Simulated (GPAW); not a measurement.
A run of GPAW 26.7.0 is set up as follows.

run.py

```python
from ase import Atoms
from ase.dft.bandgap import bandgap
from ase.io import write
from ase.units import GPa
from gpaw import GPAW, PW

atoms = Atoms(['Lu', 'Lu', 'Lu', 'Al', 'N'],
              cell=[[4.60314447, 0.0, 0.0],
                    [0.0, 4.60314447, 0.0],
                    [0.0, 0.0, 4.60314447]],
              scaled_positions=[[0.0, 0.5, 0.5],
                                [0.5, 0.0, 0.5],
                                [0.5, 0.5, 0.0],
                                [0.0, 0.0, 0.0],
                                [0.5, 0.5, 0.5]],
              pbc=True)

calc = GPAW(mode=PW(800),
            xc='MGGA_X_R2SCAN+MGGA_C_R2SCAN',
            kpts={'size': (5, 5, 5), 'gamma': True},
            occupations={'name': 'fermi-dirac', 'width': 0.05},
            nbands=73,
            convergence={'density': 1e-05, 'energy': 1e-05},
            maxiter=150,
            txt='gpaw.txt')
atoms.calc = calc
energy = atoms.get_potential_energy()
forces = atoms.get_forces()
stress = atoms.get_stress()
calc.write('gs.gpw')
write('result.traj', atoms)
print(f'Energy: {energy:.6f} eV')
print('Forces (eV/A):')
print(forces.round(4))
print('Stress (GPa):', (stress / GPa).round(3))
print('Fermi level:', round(calc.get_fermi_level(), 4), 'eV')
print(f'Gap: {bandgap(calc)[0]:.4f} eV, direct: {bandgap(calc, direct=True)[0]:.4f} eV')

path = atoms.cell.bandpath('GXMGRX,MR', npoints=100, eps=1e-4)
bs_calc = calc.fixed_density(kpts=path, symmetry='off', nbands=100,
                             convergence={'bands': 'CBM+6.0', 'eigenstates': 1e-6}, txt='bands.txt')
bs = bs_calc.band_structure()
bs.write('bs.json')
print(f'Gap on the path: {bandgap(bs_calc)[0]:.4f} eV')
```

Potentials or basis: GPAW PAW data sets (gpaw-data 1.2.1), pw.

Launch:

```console
$ OMP_NUM_THREADS=1 python run.py
```

Task: What does it give for the pressure?

Result: 0.4 GPa.

Task: Estimate the band gap along the path.

Result: None (metal or under the smearing width).

Levels at the corners of the path, in eV from the Fermi level:
| point | band 37 | band 38 | band 39 | band 40 | band 41 | band 42 | band 43 | band 44 | band 45 | band 46 |
| --- | --- | --- | --- | --- | --- | --- | --- | --- | --- | --- |
| Γ | -2.96 | -2.96 | -1.69 | -1.69 | -0.81 | -0.81 | -0.81 | 0.92 | 0.92 | 0.92 |
| X | -4.31 | -3.41 | -3.41 | -1.30 | -1.30 | -0.08 | 0.03 | 1.96 | 2.01 | 3.41 |
| M | -5.01 | -3.89 | -2.70 | -2.70 | -1.55 | 0.62 | 1.32 | 1.32 | 1.73 | 1.73 |
| Γ | -2.96 | -2.96 | -1.69 | -1.69 | -0.81 | -0.81 | -0.81 | 0.92 | 0.92 | 0.92 |
| R | -5.10 | -5.10 | -1.49 | -1.49 | -1.49 | 0.15 | 0.15 | 0.15 | 2.18 | 2.18 |
| X | -4.31 | -3.41 | -3.41 | -1.30 | -1.30 | -0.08 | 0.03 | 1.96 | 2.01 | 3.41 |
| M | -5.01 | -3.89 | -2.70 | -2.70 | -1.55 | 0.62 | 1.32 | 1.32 | 1.73 | 1.73 |
| R | -5.10 | -5.10 | -1.49 | -1.49 | -1.49 | 0.15 | 0.15 | 0.15 | 2.18 | 2.18 |

Caveat: one-centre terms of the f shell are cut off; the PAW data sets were made with another functional, which shifts forces and pressure a little; spin-orbit coupling is left out, which moves the levels of the heavy elements.

Timing: the r2SCAN band structure behind this (5 atoms in its input) took 19 min (wall time) on one thread of Arm Neoverse V2. The host was shared with other jobs, which can slow a run.
